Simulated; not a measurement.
# CuI: stress in a strained cell, part 2 of 2

Aim: deform CuI (equal xx and yy strain of -2 %) and compute stress, forces and field gradients with LAPW, PAW and all-electron datasets made for the crystal.

DFT PBEsol; a database cell (COD). «Crystal datasets» are all-electron PAW datasets made for this crystal.

### Step 5. All-electron PAW on datasets made for the crystal

input.yaml reads:

```yaml
crystal:
  lattice:
    - [4.2238002163, 0.0, 0.0]
    - [-2.1119001082, 3.6579182878, 0.0]
    - [0.0, 0.0, 7.09]
  atoms:
    - { symbol: Cu, position: [0.3333333333, 0.6666666667, 0.0] }
    - { symbol: Cu, position: [0.6666666667, 0.3333333333, 0.5] }
    - { symbol: I, position: [0.3333333333, 0.6666666667, 0.385] }
    - { symbol: I, position: [0.6666666667, 0.3333333333, 0.885] }
kpoints:
  mp_grid: { grid: [11, 11, 6] }
scf:
  occupations: { method: fermi_dirac, width: 0.03 }
hamiltonian:
  xc: pbesol
  pseudopotentials: { kind: all_electron, datasets: crystal }
output:
  forces: true
  stress: true
  eigenvalues: true
  efg: { contact_densities: true }
```

Started as:

```console
$ dft run input.yaml --threads 1 --pin off --max-ram 6144MiB --backend cpu --events-out ev --progress --plain --runs-dir out
```

Output:

```text
hamiltonian.pseudopotentials.datasets: crystal makes datasets for this crystal and solves the spheres of its atoms anew in each pass: cutoff 220.0 eV, the density's 1100.0 eV; for an error of 0.50 meV an atom under PBE, 2.0 meV for the cell; an energy difference from a run of another recipe may be off by several times the error for the cell, under r2SCAN by more, where some 0.1 meV an atom stays at smaller errors; Cu in spheres of 1.376 Å, 11 of its electrons in bands, 8 on its site; I in spheres of 1.191 Å, 7 of its electrons in bands, 10 on its site; only band paths and densities of states list, in semicore columns, the levels of the semicore shells that are solved separately: 3s of Cu, 3p of Cu, 4d of I
I: output.efg is read without spin–orbit coupling, which moves field gradients at and beside such atoms by some per cent and up to a factor of two; PAW files take it under magnetization.noncollinear and magnetization.spin_orbit
Engine: dft
Pseudopotentials: kind: all_electron
Pseudopotential: Cu, paw, valence charge 19, recommended cutoff 220 eV (normal), Koelling and Harmon's equation, gaussian nucleus
Pseudopotential: I, paw, valence charge 17, recommended cutoff 220 eV (normal), Koelling and Harmon's equation, gaussian nucleus
Functional definition: PBEsol
  exchange = pbesol_x
  correlation = pbesol_c
Crystal: 4 atoms, lattice volume = 109.543 Å³
Basis set: ecut = 220 eV, 785 PW (Γ), exchange–correlation on 48×48×80 points (8 copies of the dense FFT grid, shifted against one another)
Bands: 22, of which v1, the nominal top of the filled ones, is band 18 counted from 1 (17 counted from 0)
Symmetry: 12 space group operations
Space group: P63mc (ITA 186), of the structure as read, at distance tolerance 4.8e-5 Å
k-points: 64 of 726 (time reversal used)
Non-local potential: Cu, projectors of the file, l = 0: 1, l = 1: 1, l = 2: 2
Non-local potential: I, projectors of the file, l = 0: 1, l = 1: 1
PAW form: soft (Blöchl's): semilocal exchange-correlation on the pseudo side does not see the compensation charge
PAW one-centre angular grid: Cu, 590 points (default); XC on its mesh's 1925 points in the sphere
PAW one-centre angular grid: I, 110 points (default); XC on its mesh's 1811 points in the sphere
Initial density: superposition of atomic densities (neutral atoms: chi_scale 0, normalization atom)
Initial wavefunctions: pseudopotential atomic-orbital guess
Functional: x = pbesol(κ = 0.804, μ = 0.12345679012345678), c = pbesol(β = 0.046)
iter 1 solved again at ethr=1.17e-2 eV; its pass at ethr=1.00e-1 eV (dr2=4.22e0 eV) is discarded
SCF iter   1: F=—  HF=-477119.115384 eV  |F-HF|=—  |Δ(HF+E_count)|=         —  Δρ=4.42e-2  dr2=2.11e0  ethr=1.17e-2  ⟨swp⟩=4.5  Hψ=8671  notcnv=0
preconditioner: auto → Resta (q_TF=auto, 2.266 Å⁻¹)  ε∞=10.0  [insulator: Δε(μ)=0.350 eV  Ē_g=7.096 eV  σ=0.030 eV  W_gap=0.99  n_scr=22 (ndim 8)  ℏωp=21.3 eV  f_vac=0.019  D(μ)=0.00/eV (n_scr^D=0)  ε∞_Penn≈10.0]
SCF iter   2: F=—  HF=-477119.376140 eV  |F-HF|=—  |Δ(HF+E_count)|=   2.61e-1  Δρ=1.73e-2  dr2=3.83e-1  ethr=5.86e-3  ⟨swp⟩=4.0  Hψ=4264  notcnv=0  defer=2
SCF iter   3: F=—  HF=-477118.819579 eV  |F-HF|=—  |Δ(HF+E_count)|=   5.57e-1  Δρ=1.48e-2  dr2=2.10e-1  ethr=1.07e-3  ⟨swp⟩=4.2  Hψ=4437  notcnv=0  defer=1
iter 4 solved again at ethr=3.93e-5 eV; its pass at ethr=5.83e-4 eV (dr2=1.41e-2 eV) is discarded
SCF iter   4: F=—  HF=-477118.764423 eV  |F-HF|=—  |Δ(HF+E_count)|=   5.52e-2  Δρ=3.39e-3  dr2=1.19e-2  ethr=3.93e-5  ⟨swp⟩=3.5  Hψ=6324  notcnv=0  defer=10
eigensolver tolerance schedule: the retry pair's looser diagonalisation over-reported the residual by 0.19 of it (diagonalisation noise at 0.21 of the residual, at the tolerance the schedule requests for it); recorded, not acted on — ethr = c·dr2/N_el stays at c = 1.0e-1
SCF iter   5: F=—  HF=-477118.763689 eV  |F-HF|=—  |Δ(HF+E_count)|=   7.34e-4  Δρ=1.22e-3  dr2=1.79e-3  ethr=3.29e-5  ⟨swp⟩=2.9  Hψ=2767  notcnv=0  defer=2
SCF iter   6: F=—  HF=-477118.766625 eV  |F-HF|=—  |Δ(HF+E_count)|=   2.94e-3  Δρ=9.14e-4  dr2=1.28e-3  ethr=4.96e-6  ⟨swp⟩=4.0  Hψ=4470  notcnv=0  defer=3
SCF iter   7: F=—  HF=-477118.766487 eV  |F-HF|=—  |Δ(HF+E_count)|=   1.38e-4  Δρ=3.69e-4  dr2=2.70e-4  ethr=3.54e-6  ⟨swp⟩=2.1  Hψ=2639  notcnv=0  defer=2
SCF iter   8: F=—  HF=-477118.766517 eV  |F-HF|=—  |Δ(HF+E_count)|=   2.94e-5  Δρ=1.95e-4  dr2=4.71e-5  ethr=7.51e-7  ⟨swp⟩=4.0  Hψ=3762  notcnv=0
SCF iter   9: F=—  HF=-477118.766522 eV  |F-HF|=—  |Δ(HF+E_count)|=   5.23e-6  Δρ=1.14e-4  dr2=1.38e-5  ethr=1.31e-7  ⟨swp⟩=2.0  Hψ=2569  notcnv=0
SCF iter  10: F=—  HF=-477118.766519 eV  |F-HF|=—  |Δ(HF+E_count)|=   2.64e-6  Δρ=1.38e-5  dr2=3.68e-7  ethr=3.84e-8  ⟨swp⟩=3.5  Hψ=3596  notcnv=0
SCF iter  11: F=—  HF=-477118.766520 eV  |F-HF|=—  |Δ(HF+E_count)|=   3.52e-7  Δρ=4.80e-6  dr2=3.58e-8  ethr=1.02e-9  ⟨swp⟩=3.0  Hψ=3515  notcnv=0
SCF iter  12: F=—  HF=-477118.766579 eV  |F-HF|=—  |Δ(HF+E_count)|=   5.97e-5  Δρ=1.84e-5  dr2=1.02e-7  ethr=9.95e-11  ⟨swp⟩=4.2  Hψ=4766  notcnv=0
SCF iter  13: F=—  HF=-477118.766587 eV  |F-HF|=—  |Δ(HF+E_count)|=   7.99e-6  Δρ=8.78e-5  dr2=8.71e-6  ethr=9.95e-11  ⟨swp⟩=5.2  Hψ=5624  notcnv=0
SCF iter  14: F=—  HF=-477118.766580 eV  |F-HF|=—  |Δ(HF+E_count)|=   6.96e-6  Δρ=3.83e-5  dr2=1.35e-6  ethr=9.95e-11  ⟨swp⟩=5.6  Hψ=5747  notcnv=0
SCF iter  15: F=—  HF=-477118.766579 eV  |F-HF|=—  |Δ(HF+E_count)|=   7.83e-7  Δρ=1.11e-5  dr2=1.23e-7  ethr=9.95e-11  ⟨swp⟩=4.2  Hψ=4620  notcnv=0  defer=1
SCF iter  16: F=-477118.766579 eV  HF=-477118.766579 eV  |F-HF|=3.96e-9  |Δ(HF+E_count)|=   6.34e-8  Δρ=1.30e-6  dr2=1.70e-9  ethr=9.95e-11  ⟨swp⟩=4.0  Hψ=3949  notcnv=0  defer=1
SCF 1 converged in 16 iterations: F = -477118.766560 eV  dr2 = 1.70e-9
  Residual-converged pass: ⟨swp⟩=3.6  Hψ=3249  notcnv=0  max |occ|·‖R‖ = 6.6e-6 eV (tolerance 6.7e-6 eV)  dr2=1.59e-9  dr2_onsite=2.87e-9  max |Δocc| = 2.2e-14
SCF converged after 16 iterations
Free energy (F): -477118.766560 eV
Harris-Foulkes:  -477118.766560 eV  (|F-HF|=3.96e-9)
Internal energy: -477118.766560 eV  (E = F + TS)
E sigma→0 (E₀):  -477118.766560 eV
Past the cutoff: the bands carry plane waves up to 1.75 times it, of which those up to 1.5 times it add -0.000607 eV an atom, each by itself; the spheres take 0.000566 eV an atom off the energy for waves past 1.75 times it
By the cutoff:   a pressure is off by up to 0.009 GPa (1.2 times the spheres' own share and the shells' term, over an atom's volume, and 0.004 GPa: a bound that held against runs at twice the plane waves)
Past the cutoffs: a stress includes 0.0048 GPa for waves and charges beyond them, in addition to the slope of what the spheres take
In the spheres:  the bands' charges fall short by 4.9e-7 e at most (sound up to 1e-3), those of shells solved beside the bands by 3.7e-7 e (sound up to 5e-4)
Fermi energy:    10.010473 eV
--- Per-component energies (eV) ---
  The terms above E_closure are by the made datasets' own strengths, without shells solved beside the bands.
--- Forces (eV/Å), atoms counted from 1 ---
  atom   1  Cu     0.00000000     0.00000000     0.20937638
  atom   2  Cu     0.00000000    -0.00000000     0.20937638
  atom   3  I     -0.00000000    -0.00000000    -0.20938944
  atom   4  I      0.00000000     0.00000000    -0.20938944
  max |Σ_I F_I| component: 2.61e-5 eV/Å
--- Stress (GPa, compression-positive) ---
       -0.851582       0.000000      -0.000000
        0.000000      -0.851582      -0.000000
       -0.000000      -0.000000      -3.151914
  P = ⅓ Tr σ = -1.6184 GPa (-16.184 kbar)
  It holds what live shells' own plane waves past their cutoff add
--- PAW observables at the nuclei: V_zz in 10²¹ V/m², potentials from the cell's mean, atoms counted from 1 ---
  atom   1  Cu V_zz =    +1.259049   η = 0.0000   by run symmetry: allowed
            electrostatic potential = -3753.752207 V   contact ρ = 147309.887437 e/Å³
  atom   2  Cu V_zz =    +1.259049   η = 0.0000   by run symmetry: allowed
            electrostatic potential = -3753.752207 V   contact ρ = 147309.887437 e/Å³
  atom   3  I  V_zz =    -1.669345   η = 0.0000   by run symmetry: allowed
            electrostatic potential = -8885.738641 V   contact ρ = 1601465.213398 e/Å³
  atom   4  I  V_zz =    -1.669345   η = 0.0000   by run symmetry: allowed
            electrostatic potential = -8885.738641 V   contact ρ = 1601465.213398 e/Å³
--- Band table (eV; the first three rows and the last of 64) ---
  k-point 0: bands = ["-4.7414", "-4.2137", "3.7922", "5.5908", "5.5908", "5.6239", "5.6239", "5.7964", "7.4026", "7.4026", "7.5115", "7.5115", "7.5775", "8.8191", "8.8191", "9.2175", "9.4496", "9.4496", "10.5330", "11.3827"]
  k-point 1: bands = ["-4.7098", "-4.2534", "3.9142", "5.5919", "5.5919", "5.6205", "5.6205", "5.6474", "7.4118", "7.4118", "7.5065", "7.5065", "7.6333", "8.8560", "8.8560", "8.8907", "9.4016", "9.4016", "10.9668", "11.4282"]
  k-point 2: bands = ["-4.6210", "-4.3583", "4.2540", "5.2510", "5.5958", "5.5958", "5.6123", "5.6123", "7.4358", "7.4358", "7.4909", "7.4909", "7.7964", "8.4244", "8.9606", "8.9606", "9.2751", "9.2751", "11.5516", "11.5539"]
  k-point 63: bands = ["-3.9979", "-3.9979", "3.9106", "3.9106", "4.8654", "4.8654", "5.8183", "5.8183", "7.3233", "7.3233", "7.5190", "7.5190", "7.6422", "7.6422", "7.7973", "7.7973", "8.2606", "8.2606", "12.5234", "12.5234"]
```

It took 31 s on 1 thread of Intel Xeon 6975P-C (Granite Rapids), shared host; peak memory 0.96 GiB.

Read from it: pressure -1.62 GPa; gap on the k mesh 1.08 eV; largest force 0.209 eV/Å; Vzz Cu1 1.26 (η = 0.00), I3 -1.67 (η = 0.00) (10²¹ V/m²).

### Step 6. Side by side

Stress (GPa, compression positive):

| method | xx | yy | zz | yz | xz | xy |
| --- | --- | --- | --- | --- | --- | --- |
| LAPW | -0.85 | -0.85 | -3.15 | 0.00 | 0.00 | 0.00 |
| PAW | -0.86 | -0.86 | -3.17 | 0.00 | 0.00 | 0.00 |
| crystal datasets | -0.85 | -0.85 | -3.15 | 0.00 | 0.00 | 0.00 |

Forces (eV/Å):

| atom | LAPW x | LAPW y | LAPW z | PAW x | PAW y | PAW z | crystal datasets x | crystal datasets y | crystal datasets z |
| --- | --- | --- | --- | --- | --- | --- | --- | --- | --- |
| Cu1 | 0.000 | 0.000 | 0.209 | 0.000 | 0.000 | 0.210 | 0.000 | 0.000 | 0.209 |
| Cu2 | 0.000 | 0.000 | 0.209 | 0.000 | 0.000 | 0.210 | 0.000 | 0.000 | 0.209 |
| I3 | 0.000 | 0.000 | -0.209 | 0.000 | 0.000 | -0.209 | 0.000 | 0.000 | -0.209 |
| I4 | 0.000 | 0.000 | -0.209 | 0.000 | 0.000 | -0.209 | 0.000 | 0.000 | -0.209 |

| method | pressure (GPa) | gap on the k mesh (eV) | largest force (eV/Å) | Vzz Cu1 (10²¹ V/m²) | Vzz I3 (10²¹ V/m²) | SCF cycles, all passes |
| --- | --- | --- | --- | --- | --- | --- |
| LAPW | -1.62 | 1.08 | 0.209 | – | – | 11 |
| PAW | -1.63 | 1.08 | 0.210 | 1.25 | -1.65 | 8 |
| crystal datasets | -1.62 | 1.08 | 0.209 | 1.26 | -1.67 | 16 |

### Step 7. Summary of results

The summary covers parts 1 to 2.

```
                                 quantity                                              value
                                 pressure  LAPW -1.62, PAW -1.63, crystal datasets -1.62 GPa
largest shear or deviatoric stress (LAPW)                                           1.53 GPa
```

The largest part of the stress beyond the pressure is 1.53 GPa in size, in the zz component; the atoms are carried along and not relaxed. No run of the undeformed cell stands beside it, so the pressure holds what the given cell had before the change. PAW: stress within 0.02 GPa of LAPW, forces within 1 meV/Å. Crystal datasets: stress within 0.01 GPa of LAPW, forces within 1 meV/Å. Spin-orbit coupling is left out, though the cell holds I; in elements this heavy it can shift bands and gaps by tenths of an eV.
